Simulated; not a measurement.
Program: an electronic-structure code.

Input file:

```yaml
accuracy: low
crystal:
  lattice:
    - [3.4278648594, 1.8545416087, 4.5903978547]
    - [-3.4734190894, 1.8670262203, 4.618325902]
    - [-0.0119651241, -4.0106939222, 4.7259369386]
  atoms:
    - { symbol: Zn, position: [-0.02496292, -0.00061273, 0.01715527] }
    - { symbol: Cu, position: [0.51566175, 0.49819667, -0.00065753] }
    - { symbol: Cu, position: [-0.03210927, 0.53023781, 0.51200948] }
    - { symbol: Cu, position: [0.49932554, -0.00034502, 0.49214618] }
    - { symbol: H, position: [0.23977662, 0.85321319, 0.23753401] }
    - { symbol: H, position: [0.35760757, 0.34277735, 0.48178256] }
    - { symbol: H, position: [0.82281493, 0.26791175, 0.24518364] }
    - { symbol: H, position: [0.63344749, 0.36763989, 0.71274194] }
    - { symbol: H, position: [0.58654133, 0.71440559, 0.3594827] }
    - { symbol: H, position: [0.22368341, 0.70691842, 0.75458001] }
    - { symbol: Cl, position: [0.18701486, 0.16732067, 0.20360113] }
    - { symbol: Cl, position: [0.86313763, 0.72613323, 0.80607332] }
    - { symbol: O, position: [0.2090545, 0.68613536, 0.2234212] }
    - { symbol: O, position: [0.25061061, 0.25104383, 0.60994658] }
    - { symbol: O, position: [0.68316227, 0.23160007, 0.22485585] }
    - { symbol: O, position: [0.77140336, 0.32240845, 0.76907148] }
    - { symbol: O, position: [0.73864102, 0.78321044, 0.32052095] }
    - { symbol: O, position: [0.38822688, 0.71492587, 0.72406828] }
basis:
  ecutwfc: 420.0
kpoints:
  mp_grid: { grid: [2, 2, 2] }
hamiltonian:
  xc: pbesol
scf:
  occupations: { method: fermi_dirac, width: 0.05 }
  lower_state_search: "off"
  max_iter: 92
md:
  timestep: 0.5
  n_steps: 25
  ensemble: nve
  temperature: 1440.0
  initial_velocities: maxwell_boltzmann
  seed: 985000
  temperature_schedule: [{ n_steps: 10, end_temperature: 100.0 }]
```

Command:

```bash
$ dft run input.yaml --threads 1 --pin off --max-ram 3072MiB --backend cpu --events-out ev --progress --plain --runs-dir out
```

What happens when this is run?

The program refused the input.

```
Error: invalid value for `md.temperature_schedule`: only applies to ensemble: nvt_langevin, nvt_nose_hoover or npt_langevin, whose set-point it moves — drop it or switch ensemble
```

Run time: the PBEsol dynamics run behind this (18 atoms in its input) lasted 0.22 s of wall time on one thread of Arm Neoverse V2, with a peak memory of 0.1 GiB. The host was shared, and the program was a development build.
